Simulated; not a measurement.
# KP2Rh2: a trial structure relaxed

Where does KP2Rh2 go from the start given, structure reported for this formula (I4/mmm, No. 139)?

Program: an electronic-structure code. Level of theory: DFT r2SCAN, scalar-relativistic, plane waves, PAW. These are calculated values, not measurements.

**1. The structure to begin with**

Symmetry: I4/mmm, No. 139, tetragonal system. Conventional cell: a = 3.884 Å, b = 3.884 Å, c = 12.986 Å, α = 90.00°, β = 90.00°, γ = 90.00°. K (site symmetry 4/mmm) is surrounded by 8 P at 3.29 Å and 8 Rh at 3.78 Å. P (site symmetry 4mm) has 4 Rh at 2.41 Å and 4 K at 3.29 Å in its first shell of neighbours. Rh (site symmetry -4m2) has 4 P at 2.41 Å and 4 Rh at 2.75 Å in its first shell of neighbours.

Structure file:

```
K P Rh
1.0
    -1.94200    1.94200    6.49300
     1.94200   -1.94200    6.49300
     1.94200    1.94200   -6.49300
K P Rh
1 2 2
Direct
  0.00000 0.00000 0.00000
  0.36000 0.36000 0.00000
  0.64000 0.64000 0.00000
  0.75000 0.25000 0.50000
  0.25000 0.75000 0.50000
```

**2. Probe: one point at the start**

Contents of input.yaml:

```yaml
crystal:
  lattice:
    - [-1.942, 1.942, 6.493]
    - [1.942, -1.942, 6.493]
    - [1.942, 1.942, -6.493]
  atoms:
    - { symbol: K, position: [0.0, 0.0, 0.0] }
    - { symbol: P, position: [0.36, 0.36, 0.0] }
    - { symbol: P, position: [0.64, 0.64, 0.0] }
    - { symbol: Rh, position: [0.75, 0.25, 0.5] }
    - { symbol: Rh, position: [0.25, 0.75, 0.5] }
basis:
  ecutwfc: 500
kpoints:
  mp_grid: { grid: [6, 6, 6] }
hamiltonian:
  xc: r2scan
scf:
  occupations: { method: gaussian, width: 0.1 }
  lower_state_search: "off"
output:
  forces: true
  stress: true
  eigenvalues: true
```

Launch:

```
$ dft run input.yaml --threads 1 --pin off --max-ram 2560MiB --backend cpu --events-out ev --progress --plain --runs-dir out
```

Standard output, shortened:

```text
Warning: RAYON_NUM_THREADS=1 ignored (pool sized by the plan → 1); use --threads N
[...]
Pseudopotentials: kind: paw
Pseudopotential: K, paw, valence charge 9, recommended cutoff 500 eV (meta_gga), K.paw
Pseudopotential: P, paw, valence charge 5, recommended cutoff 500 eV (meta_gga), P.paw
Pseudopotential: Rh, paw, valence charge 17, recommended cutoff 500 eV (meta_gga), Rh.paw
Functional definition: r2SCAN
[...]
Crystal: 5 atoms, lattice volume = 97.950 Å³
Basis set: ecut = 500 eV, 2471 PW (Γ), FFT grids on a1+a3, a2+a3, a3, exchange–correlation on 120×120×216 points (64 copies of the dense FFT grid, shifted against one another)
Bands: 32, of which v1, the nominal top of the filled ones, is band 27 counted from 1 (26 counted from 0)
Symmetry: 16 space group operations
Space group: I4/mmm (ITA 139), of the structure as read, at distance tolerance 4.6e-5 Å
k-points: 30 of 216
[...]
SCF iter   1: F=-15895.176614 eV  HF=-15895.179628 eV  |F-HF|=3.01e-3  |Δ(HF+E_count)|=         —  Δρ=6.71e-3  dr2=4.85e-2  dr2_τ=3.41e-2  ethr=1.77e-3  ⟨swp⟩=7.1  Hψ=4406  notcnv=0
[...]
SCF iter   7: F=-15895.206263 eV  HF=-15895.206263 eV  |F-HF|=4.44e-9  |Δ(HF+E_count)|=   3.68e-8  Δρ=1.85e-6  dr2=3.40e-9  dr2_τ=2.65e-10  ethr=1.89e-10  ⟨swp⟩=9.9  Hψ=4651  notcnv=0
[...]
SCF converged after 7 iterations
Free energy (F): -15895.206263 eV
[...]
E sigma→0 (E₀):  -15895.203053 eV
Entropy (-TS):   -0.006421 eV (-1.284 meV/atom)
Fermi energy:    11.040945 eV
[...]
--- Forces (eV/Å), atoms counted from 1 ---
  atom   1  K      0.00000000    -0.00000000     0.00000000
  atom   2  P     -0.00000000     0.00000000    -2.50390192
  atom   3  P     -0.00000000     0.00000000     2.50390192
  atom   4  Rh     0.00000000     0.00000000     0.00000000
  atom   5  Rh    -0.00000000     0.00000000     0.00000000
[...]
--- Stress (GPa, compression-positive) ---
       -3.806479      -0.000000       0.000000
       -0.000000      -3.806479       0.000000
        0.000000       0.000000      -8.708117
  P = ⅓ Tr σ = -5.4404 GPa (-54.404 kbar)
--- Band table (eV; the first three rows and the last of 30) ---
[...]
```

It took 13 s on 1 thread of Arm Neoverse V2, shared host; peak memory 0.6 GiB.

The probe gives pressure -5.4 GPa, largest force 2.50 eV/Å, gap on this mesh none (metal). With stress or forces this large, a rough relaxation on a coarse mesh goes ahead of the careful one.

**3. A loose first relaxation**

input.yaml: that of step 2 with these lines changed.

```diff
@@ -24 +24,6 @@
   eigenvalues: true
+relax:
+  adjacent_minimum: "off"
+  f_tol: 0.04
+  max_steps: 70
+  cell: { stress_tol: 0.4 }
```

Launch:

```
$ dft run input.yaml --threads 1 --pin off --max-ram 2560MiB --backend cpu --events-out ev --progress --plain --runs-dir out
```

Standard output:

```text
Warning: RAYON_NUM_THREADS=1 ignored (pool sized by the plan → 1); use --threads N
basis.fft_grid_basis auto: the FFT boxes are laid along the combinations [[1, 0, 1], [0, 1, 1], [0, 0, 1]] of the cell's own vectors, 3.884, 3.884 and 7.050 Å long. The dense box has 30×30×54 points. Along the cell's own vectors, as sized, it would have 54×54×54, 3.24 times as many. Of the 16 symmetry operations that the crystal satisfies within crystal.symmetry.tolerance (time reversal apart; of a slab, those that keep its plane) the dense box along the cell's own vectors carries 16, and the one as laid loses 12 of those. basis.fft_grid_basis: typed keeps the cell's own vectors: state it where this run's energies or levels are differenced outside the engine with another run's, or held beside a run that keeps those vectors.
Engine: dft, aarch64-unknown-linux-gnu
[... 5 set-up lines as earlier in the session ...]
  parameter k0 = 0.174
  parameter k1 = 0.065
  parameter a1 = 4.9479
  exchange = r2scan_x(k0 = k0, k1 = k1, a1 = a1)
  correlation = r2scan_c
Crystal: 5 atoms, lattice volume = 97.950 Å³
Basis set: ecut = 500 eV, 2471 PW (Γ), FFT grids on a1+a3, a2+a3, a3, exchange–correlation on 120×120×216 points (64 copies of the dense FFT grid, shifted against one another)
Bands: 32, of which v1, the nominal top of the filled ones, is band 27 counted from 1 (26 counted from 0)
[... 2 set-up lines as earlier in the session ...]
k-points: 30 of 216
Non-local potential: K, projectors of the file, l = 0: 3, l = 1: 2, l = 2: 2
Non-local potential: P, projectors of the file, l = 0: 2, l = 1: 2, l = 2: 2
Non-local potential: Rh, projectors of the file, l = 0: 3, l = 1: 2, l = 2: 2, l = 3: 1
PAW form: soft (Blöchl's): semilocal exchange-correlation on the pseudo side does not see the compensation charge
PAW frozen core: K, regenerated for the run's functional (the file was generated under x = pbe(κ = 0.804, μ = 0.2195149727645171), c = pbe(β = 0.06672455060314922))
PAW frozen core: P, regenerated for the run's functional (the file was generated under x = pbe(κ = 0.804, μ = 0.2195149727645171), c = pbe(β = 0.06672455060314922))
PAW frozen core: Rh, regenerated for the run's functional (the file was generated under x = pbe(κ = 0.804, μ = 0.2195149727645171), c = pbe(β = 0.06672455060314922))
PAW one-centre angular grid: K, 302 points (default); XC on 160 Gauss nodes
PAW one-centre angular grid: P, 302 points (default); XC on 160 Gauss nodes
PAW one-centre angular grid: Rh, 590 points (default); XC on 160 Gauss nodes
Initial density: superposition of atomic densities (neutral atoms: chi_scale 0, normalization atom), corrected by the library's trained network
Initial wavefunctions: pseudopotential atomic-orbital guess
Functional: x = r2scan, c = r2scan; τ floored in thin density (d = 2e-4 eV/Å³)
SCF iter   1: F=-15895.176614 eV  HF=-15895.179628 eV  |F-HF|=3.01e-3  |Δ(HF+E_count)|=         —  Δρ=6.71e-3  dr2=4.85e-2  dr2_τ=3.41e-2  ethr=1.77e-3  ⟨swp⟩=7.1  Hψ=4406  notcnv=0
preconditioner: auto → LDOS  [metal: Δε(μ)=0.073 eV  Ē_g=8.961 eV  σ=0.100 eV  W_gap=0.39  n_scr=24 (ndim 8)  ℏωp=22.2 eV  f_vac=0.015  D(μ)=1.27/eV (n_scr^D=2)  β→1.0]
SCF iter   2: F=-15895.191036 eV  HF=-15895.209483 eV  |F-HF|=1.84e-2  |Δ(HF+E_count)|=   2.99e-2  Δρ=3.33e-3  dr2=2.16e-2  dr2_τ=1.81e-3  ethr=9.15e-5  ⟨swp⟩=2.0  Hψ=1954  notcnv=0  defer=28
SCF iter   3: F=-15895.205526 eV  HF=-15895.206395 eV  |F-HF|=8.69e-4  |Δ(HF+E_count)|=   3.09e-3  Δρ=1.02e-3  dr2=1.15e-3  dr2_τ=1.48e-4  ethr=4.07e-5  ⟨swp⟩=2.0  Hψ=1466  notcnv=0  defer=28
SCF iter   4: F=-15895.206228 eV  HF=-15895.206259 eV  |F-HF|=3.08e-5  |Δ(HF+E_count)|=   1.36e-4  Δρ=2.85e-4  dr2=6.77e-5  dr2_τ=9.16e-6  ethr=2.17e-6  ⟨swp⟩=2.5  Hψ=1819  notcnv=0  defer=28
SCF iter   5: F=-15895.206262 eV  HF=-15895.206262 eV  |F-HF|=4.82e-7  |Δ(HF+E_count)|=   3.26e-6  Δρ=5.30e-5  dr2=2.22e-6  dr2_τ=1.20e-7  ethr=1.28e-7  ⟨swp⟩=2.0  Hψ=1339  notcnv=0  defer=28
SCF iter   6: F=-15895.206263 eV  HF=-15895.206263 eV  |F-HF|=2.41e-8  |Δ(HF+E_count)|=   1.48e-6  Δρ=1.09e-5  dr2=1.49e-7  dr2_τ=4.24e-9  ethr=4.18e-9  ⟨swp⟩=2.5  Hψ=1859  notcnv=0  defer=28
SCF iter   7: F=-15895.206263 eV  HF=-15895.206263 eV  |F-HF|=4.41e-9  |Δ(HF+E_count)|=   3.53e-8  Δρ=1.84e-6  dr2=3.41e-9  dr2_τ=2.17e-10  ethr=1.89e-10  ⟨swp⟩=9.9  Hψ=4631  notcnv=0
SCF 1 converged in 7 iterations: F = -15895.206263 eV  dr2 = 3.41e-9
relax step   1: F+E_penalty+E_count = -15895.20626343 eV  Δ(F+E_penalty+E_count) = +0.000e0 eV  max|allowed force component| = 2.504e0 eV/Å  Δτ_max = 0.0000 Å  P = -5.440 GPa  Ω = 97.950 Å³  (7 SCF iters, dr2 threshold 1.00e-7 eV, accepted)
Crystal: 5 atoms, lattice volume = 101.685 Å³
Basis set: ecut = 500 eV, 2551 PW (Γ), FFT grids on a1+a3, a2+a3, a3, exchange–correlation on 120×120×216 points (64 copies of the dense FFT grid, shifted against one another)
Initial density: handed on by an earlier stage of this run
Initial wavefunctions: those handed on with the density
iter 1 solved again at ethr=1.52e-4 eV; its pass at ethr=3.10e-3 eV (dr2=8.07e-2 eV) is discarded
SCF iter   1: F=-15895.567315 eV  HF=-15895.389004 eV  |F-HF|=1.78e-1  |Δ(HF+E_count)|=         —  Δρ=1.09e-2  dr2=8.12e-2  dr2_τ=1.38e-1  ethr=1.52e-4  ⟨swp⟩=2.0  Hψ=5487  notcnv=0
preconditioner: auto → LDOS  [insulator: Δε(μ)=0.175 eV  Ē_g=9.275 eV  σ=0.100 eV  W_gap=0.77  n_scr=24 (ndim 8)  ℏωp=21.8 eV  f_vac=0.035  D(μ)=1.63/eV (n_scr^D=10)  ε∞_Penn≈6.5  β→1.0]
SCF iter   2: F=-15895.583610 eV  HF=-15895.614877 eV  |F-HF|=3.13e-2  |Δ(HF+E_count)|=   2.26e-1  Δρ=6.51e-3  dr2=3.93e-2  dr2_τ=4.06e-3  ethr=1.52e-4  ⟨swp⟩=2.7  Hψ=2024  notcnv=0
SCF iter   3: F=-15895.603784 eV  HF=-15895.606151 eV  |F-HF|=2.37e-3  |Δ(HF+E_count)|=   8.73e-3  Δρ=1.73e-3  dr2=3.09e-3  dr2_τ=4.80e-4  ethr=7.42e-5  ⟨swp⟩=2.8  Hψ=1966  notcnv=0
SCF iter   4: F=-15895.605654 eV  HF=-15895.605664 eV  |F-HF|=9.13e-6  |Δ(HF+E_count)|=   4.87e-4  Δρ=2.62e-4  dr2=4.91e-5  dr2_τ=4.56e-6  ethr=5.84e-6  ⟨swp⟩=2.0  Hψ=1540  notcnv=0
SCF iter   5: F=-15895.605667 eV  HF=-15895.605670 eV  |F-HF|=3.07e-6  |Δ(HF+E_count)|=   6.11e-6  Δρ=8.05e-5  dr2=5.81e-6  dr2_τ=3.27e-7  ethr=9.27e-8  ⟨swp⟩=3.0  Hψ=1788  notcnv=0
SCF iter   6: F=-15895.605669 eV  HF=-15895.605669 eV  |F-HF|=7.49e-8  |Δ(HF+E_count)|=   5.21e-7  Δρ=1.29e-5  dr2=1.20e-7  dr2_τ=1.98e-8  ethr=9.43e-10  ⟨swp⟩=6.8  Hψ=5178  notcnv=0
SCF 2 converged in 6 iterations: F = -15895.605669 eV  dr2 = 1.20e-7
relax step   2: F+E_penalty+E_count = -15895.60566918 eV  Δ(F+E_penalty+E_count) = -3.994e-1 eV  max|allowed force component| = 1.181e-1 eV/Å  Δτ_max = 0.1948 Å  P = -1.432 GPa  Ω = 101.685 Å³  energy of the carried Pulay correction = -5.005e-4 eV  (6 SCF iters, dr2 threshold 5.00e-7 eV, accepted)
Crystal: 5 atoms, lattice volume = 99.715 Å³
Basis set: ecut = 500 eV, 2495 PW (Γ), FFT grids on a1+a3, a2+a3, a3, exchange–correlation on 120×120×216 points (64 copies of the dense FFT grid, shifted against one another)
iter 1 solved again at ethr=3.76e-5 eV; its pass at ethr=3.10e-3 eV (dr2=1.99e-2 eV) is discarded
SCF iter   1: F=-15895.616053 eV  HF=-15895.594046 eV  |F-HF|=2.20e-2  |Δ(HF+E_count)|=         —  Δρ=3.44e-3  dr2=1.61e-2  dr2_τ=3.73e-2  ethr=3.76e-5  ⟨swp⟩=1.9  Hψ=5273  notcnv=0
preconditioner: auto → LDOS  [metal: Δε(μ)=0.125 eV  Ē_g=9.407 eV  σ=0.100 eV  W_gap=0.48  n_scr=24 (ndim 8)  ℏωp=22.0 eV  f_vac=0.030  D(μ)=0.73/eV (n_scr^D=2)  β→1.0]
SCF iter   2: F=-15895.603897 eV  HF=-15895.634475 eV  |F-HF|=3.06e-2  |Δ(HF+E_count)|=   4.04e-2  Δρ=5.19e-3  dr2=3.48e-2  dr2_τ=2.76e-3  ethr=3.05e-5  ⟨swp⟩=2.5  Hψ=2062  notcnv=0
SCF iter   3: F=-15895.626596 eV  HF=-15895.628594 eV  |F-HF|=2.00e-3  |Δ(HF+E_count)|=   5.88e-3  Δρ=1.46e-3  dr2=2.43e-3  dr2_τ=5.88e-5  ethr=3.05e-5  ⟨swp⟩=2.0  Hψ=1444  notcnv=0
SCF iter   4: F=-15895.628152 eV  HF=-15895.628164 eV  |F-HF|=1.25e-5  |Δ(HF+E_count)|=   4.30e-4  Δρ=1.16e-4  dr2=1.92e-5  dr2_τ=1.29e-6  ethr=4.59e-6  ⟨swp⟩=2.1  Hψ=1521  notcnv=0
SCF iter   5: F=-15895.628158 eV  HF=-15895.628158 eV  |F-HF|=2.08e-7  |Δ(HF+E_count)|=   5.93e-6  Δρ=3.11e-5  dr2=7.74e-7  dr2_τ=6.75e-8  ethr=3.63e-8  ⟨swp⟩=3.4  Hψ=2120  notcnv=0
SCF iter   6: F=-15895.628158 eV  HF=-15895.628158 eV  |F-HF|=2.29e-8  |Δ(HF+E_count)|=   1.33e-7  Δρ=6.83e-6  dr2=2.89e-8  dr2_τ=2.18e-9  ethr=9.43e-10  ⟨swp⟩=8.3  Hψ=4410  notcnv=0
SCF 3 converged in 6 iterations: F = -15895.628158 eV  dr2 = 2.89e-8
relax step   3: F+E_penalty+E_count = -15895.62815843 eV  Δ(F+E_penalty+E_count) = -2.249e-2 eV  max|allowed force component| = 7.733e-2 eV/Å  Δτ_max = 0.0172 Å  P = +0.293 GPa  Ω = 99.715 Å³  energy of the carried Pulay correction = -2.389e-4 eV  (6 SCF iters, dr2 threshold 5.00e-7 eV, accepted)
Crystal: 5 atoms, lattice volume = 99.877 Å³
Basis set: ecut = 500 eV, 2519 PW (Γ), FFT grids on a1+a3, a2+a3, a3, exchange–correlation on 120×120×216 points (64 copies of the dense FFT grid, shifted against one another)
iter 1 solved again at ethr=5.54e-7 eV; its pass at ethr=3.10e-3 eV (dr2=2.93e-4 eV) is discarded
SCF iter   1: F=-15895.628432 eV  HF=-15895.628187 eV  |F-HF|=2.46e-4  |Δ(HF+E_count)|=         —  Δρ=4.50e-4  dr2=3.10e-4  dr2_τ=5.80e-4  ethr=5.54e-7  ⟨swp⟩=3.0  Hψ=5142  notcnv=0
preconditioner: auto → LDOS  [metal: Δε(μ)=0.124 eV  Ē_g=9.381 eV  σ=0.100 eV  W_gap=0.48  n_scr=24 (ndim 8)  ℏωp=22.0 eV  f_vac=0.030  D(μ)=0.74/eV (n_scr^D=2)  β→1.0]
SCF iter   2: F=-15895.628239 eV  HF=-15895.628772 eV  |F-HF|=5.33e-4  |Δ(HF+E_count)|=   5.86e-4  Δρ=6.26e-4  dr2=6.00e-4  dr2_τ=4.37e-5  ethr=5.54e-7  ⟨swp⟩=2.2  Hψ=1709  notcnv=0
SCF iter   3: F=-15895.628661 eV  HF=-15895.628673 eV  |F-HF|=1.22e-5  |Δ(HF+E_count)|=   9.91e-5  Δρ=1.11e-4  dr2=1.67e-5  dr2_τ=4.15e-7  ethr=5.54e-7  ⟨swp⟩=2.0  Hψ=1313  notcnv=0
SCF iter   4: F=-15895.628671 eV  HF=-15895.628671 eV  |F-HF|=1.10e-8  |Δ(HF+E_count)|=   1.93e-6  Δρ=2.32e-5  dr2=2.71e-7  dr2_τ=4.16e-8  ethr=9.43e-10  ⟨swp⟩=6.4  Hψ=5051  notcnv=0
SCF 4 converged in 4 iterations: F = -15895.628671 eV  dr2 = 2.71e-7
relax step   4: F+E_penalty+E_count = -15895.62867112 eV  Δ(F+E_penalty+E_count) = -5.127e-4 eV  max|allowed force component| = 1.780e-2 eV/Å  Δτ_max = 0.0029 Å  P = +0.033 GPa  Ω = 99.877 Å³  energy of the carried Pulay correction = -2.606e-4 eV  (4 SCF iters, dr2 threshold 5.00e-7 eV, accepted)
Initial wavefunctions: pseudopotential atomic-orbital guess (no wavefunctions were taken with the density)
iter 1 solved again at ethr=8.23e-8 eV; its pass at ethr=3.10e-3 eV (dr2=4.36e-5 eV) is discarded
SCF iter   1: F=-15895.628953 eV  HF=-15895.627955 eV  |F-HF|=9.98e-4  |Δ(HF+E_count)|=         —  Δρ=3.87e-4  dr2=2.99e-6  dr2_τ=7.63e-7  ethr=8.23e-8  ⟨swp⟩=5.1  Hψ=7907  notcnv=0
preconditioner: auto → LDOS  [metal: Δε(μ)=0.124 eV  Ē_g=9.381 eV  σ=0.100 eV  W_gap=0.48  n_scr=24 (ndim 8)  ℏωp=22.0 eV  f_vac=0.030  D(μ)=0.73/eV (n_scr^D=2)  β→1.0]
SCF iter   2: F=-15895.628954 eV  HF=-15895.628954 eV  |F-HF|=1.85e-7  |Δ(HF+E_count)|=   9.99e-4  Δρ=1.59e-5  dr2=2.58e-7  dr2_τ=1.95e-8  ethr=5.63e-9  ⟨swp⟩=2.8  Hψ=1742  notcnv=0
SCF iter   3: F=-15895.628954 eV  HF=-15895.628954 eV  |F-HF|=1.93e-7  |Δ(HF+E_count)|=   1.68e-8  Δρ=1.51e-5  dr2=2.39e-7  dr2_τ=1.95e-8  ethr=4.86e-10  ⟨swp⟩=2.7  Hψ=1909  notcnv=0
SCF iter   4: F=-15895.628954 eV  HF=-15895.628954 eV  |F-HF|=1.93e-8  |Δ(HF+E_count)|=   4.99e-8  Δρ=4.08e-6  dr2=2.48e-8  dr2_τ=5.00e-10  ethr=4.52e-10  ⟨swp⟩=2.0  Hψ=1273  notcnv=0
SCF iter   5: F=-15895.628954 eV  HF=-15895.628954 eV  |F-HF|=1.04e-9  |Δ(HF+E_count)|=   8.27e-9  Δρ=1.15e-6  dr2=1.51e-9  dr2_τ=4.72e-11  ethr=6.04e-12  ⟨swp⟩=5.7  Hψ=4931  notcnv=0
SCF 5 converged in 5 iterations: F = -15895.628954 eV  dr2 = 1.51e-9
relax step   5: F+E_penalty+E_count = -15895.62895421 eV  Δ(F+E_penalty+E_count) = -2.831e-4 eV  max|allowed force component| = 1.789e-2 eV/Å  Δτ_max = 0.0000 Å  P = +0.035 GPa  Ω = 99.877 Å³  stress off target by 4.47e-2 GPa  SCF on the basis re-selected at this cell (its energy is not comparable with the rows above)  (5 SCF iters)
basis re-selected at this cell: Δ(F+E_penalty+E_count) = -2.831e-4 eV, ΔP = +0.002 GPa vs the last step (what re-selecting the basis moved, of the pressure what is left beyond the Pulay correction that the steps carried, after the strain that the cell walked since its last selection, with what the two solves' SCF thresholds leave and, on support functions, any second-order correction that the steps lacked; it is no measure of the basis error at this ecutwfc). This SCF's stress stands 4.47e-2 GPa from its target on what of the cell is left free (relax.cell.stress_tol is 4.00e-1 GPa) and its largest allowed force component is 1.79e-2 eV/Å (relax.f_tol is 4.00e-2 eV/Å): within both
SCF converged after 5 iterations
Free energy (F): -15895.628954 eV
Harris-Foulkes:  -15895.628954 eV  (|F-HF|=1.04e-9)
Internal energy: -15895.625284 eV  (E = F + TS)
E sigma→0 (E₀):  -15895.627119 eV
Entropy (-TS):   -0.003670 eV (-0.734 meV/atom)
Fermi energy:    11.107534 eV
--- Per-component energies (eV) ---
  E_band       = -636.354870
  E_kinetic    = 1547.895484
  E_local      = -7444.156702  (includes V_loc(G=0)·N_el)
  E_nonlocal   = 788.196982
  E_hartree    = 2976.257510
  E_xc         = -686.892675
  E_vxc        = -949.537570  (∫ρ·V_xc dr)
  E_paw        = -9148.651914  (= ΣΔE_a)
  E_vpaw       = -591.665856  (= ΣTr[D̂ρ^β])
  E_aug_tail   = 0.001335  (compensation charges beyond the density's cutoff)
  E_vtau       = 60.395368  (kinetic-family band-sum trace: ∫τ·v_τ [+ j·A + Jᵃ·Aᵃ] dr)
  E_ewald      = -3927.157515
  E_core_change = -1.117788  (= ΣΔE_core)
  E_smearing   = -0.003670  (= −TS)
  E_closure    = -0.000000  (closes the sum)
  Σ components = -15895.628954   (vs F -15895.628954, Δ=0.00e0)
--- Forces (eV/Å), atoms counted from 1 ---
  atom   1  K      0.00000000     0.00000000    -0.00000000
  atom   2  P     -0.00000000     0.00000000    -0.01788756
  atom   3  P      0.00000000     0.00000000     0.01788756
  atom   4  Rh     0.00000000    -0.00000000     0.00000000
  atom   5  Rh     0.00000000    -0.00000000     0.00000000
  max |Σ_I F_I| component: 3.47e-18 eV/Å
--- Stress (GPa, compression-positive) ---
        0.030769       0.000000       0.000000
        0.000000       0.030769       0.000000
        0.000000       0.000000       0.044750
  P = ⅓ Tr σ = 0.0354 GPa (0.354 kbar)
--- Band table (eV; the first three rows and the last of 30) ---
  k-point 0: bands = ["-70.7612", "-70.6989", "-38.0902", "-38.0902", "-37.7887", "-37.7887", "-37.7427", "-37.6674", "-21.4036", "-4.1873", "-4.0748", "-4.0748", "-2.1922", "-0.9778", "4.3577", "4.7731", "4.7731", "4.7784", "5.1086", "6.8722", "6.8722", "8.3892", "9.1771", "9.2104", "10.3235", "10.3235", "10.7855", "13.1608", "13.7343", "13.7343", "13.9143", "14.4428"]
  k-point 1: bands = ["-70.7534", "-70.7066", "-38.1015", "-38.0081", "-37.8767", "-37.7809", "-37.7329", "-37.6764", "-21.3960", "-4.1541", "-4.1532", "-4.1235", "-1.7905", "-0.8882", "4.3153", "4.9222", "5.0749", "5.1528", "5.6789", "6.2603", "6.8327", "8.1456", "8.6345", "8.9177", "9.1046", "9.3839", "11.3413", "12.2761", "12.6596", "13.0738", "15.3150", "16.1355"]
  k-point 2: bands = ["-70.7377", "-70.7221", "-38.1240", "-38.0499", "-37.8417", "-37.7652", "-37.7134", "-37.6946", "-21.3809", "-4.2473", "-4.2199", "-4.0983", "-1.0436", "-0.7123", "3.9906", "4.7451", "5.7550", "5.9199", "5.9306", "6.9053", "7.2259", "7.2826", "8.0300", "8.0814", "8.2894", "8.5860", "10.6571", "11.3994", "11.4169", "11.9244", "15.5450", "16.4869"]
  k-point 29: bands = ["-70.7612", "-70.6989", "-38.0902", "-38.0902", "-37.7887", "-37.7887", "-37.7427", "-37.6674", "-21.4035", "-4.2386", "-4.0742", "-4.0742", "-1.9781", "-1.1421", "4.2562", "4.7586", "4.7586", "4.7877", "5.1090", "6.8716", "6.8716", "8.3498", "9.1783", "10.3657", "10.3727", "10.3727", "10.7855", "11.0048", "13.8077", "13.8077", "14.9669", "15.5054"]
--- Relaxed structure (4 steps of the walk, 4 accepted, 1 SCFs on fresh bases) ---
  F+E_penalty+E_count = -15895.62895421 eV   max|allowed force component| = 1.789e-2 eV/Å   (the final SCF, on the basis selected at the relaxed cell)
  cell:  # Å, volume = 99.8774 Å³
    - [-1.9503326187978578, 1.9503326187978578, 6.564324306940165]
    - [1.9503326187978578, -1.9503326187978578, 6.564324306940165]
    - [1.9503326187978578, 1.9503326187978578, -6.564324306940165]
  atoms:
    - { symbol: K, position: [-1.890475775740561e-35, -4.369788268515067e-34, -4.558835846089123e-34] }
    - { symbol: P, position: [0.3465469786294087, 0.3465469786294087, -2.5045106010899003e-34] }
    - { symbol: P, position: [0.6534530213705911, 0.6534530213705911, -3.406143755436021e-35] }
    - { symbol: Rh, position: [0.75, 0.25000000000000006, 0.5] }
    - { symbol: Rh, position: [0.25000000000000006, 0.75, 0.5] }
```

It took 66 s on 1 thread of Arm Neoverse V2, shared host; peak memory 0.63 GiB.

Relaxation path:

| step | E - E(step 1) (eV/cell) | largest force component (eV/Å) | pressure (GPa) | volume (Å³) |
| --- | --- | --- | --- | --- |
| 1 | 0.0000 | 2.5039 | -5.44 | 97.95 |
| 2 | -0.3994 | 0.1181 | -1.43 | 101.69 |
| 3 | -0.4219 | 0.0773 | 0.29 | 99.72 |
| 4 | -0.4224 | 0.0178 | 0.03 | 99.88 |
| 5 | -0.4227 | 0.0179 | 0.04 | 99.88 |

Step 1 is the start. Step 5 repeats the geometry before it on a plane-wave basis chosen anew for that cell, so its energy need not be comparable with the rows above.

Lengths and angles in the start's conventional setting:

|  | before | after | change |
| --- | --- | --- | --- |
| a (Å) | 3.884 | 3.901 | +0.4 % |
| b (Å) | 3.884 | 3.901 | +0.4 % |
| c (Å) | 12.986 | 13.129 | +1.1 % |
| volume (Å³/atom) | 19.59 | 19.98 | +2.0 % |
| shortest distance (Å) | 2.411 | 2.326 | -3.5 % |
| space group (0.01 Å) | I4/mmm | I4/mmm | same |

The run keeps the 16 symmetry operations of the start, so it could not have lowered the symmetry.

[end of part 1 of 2]
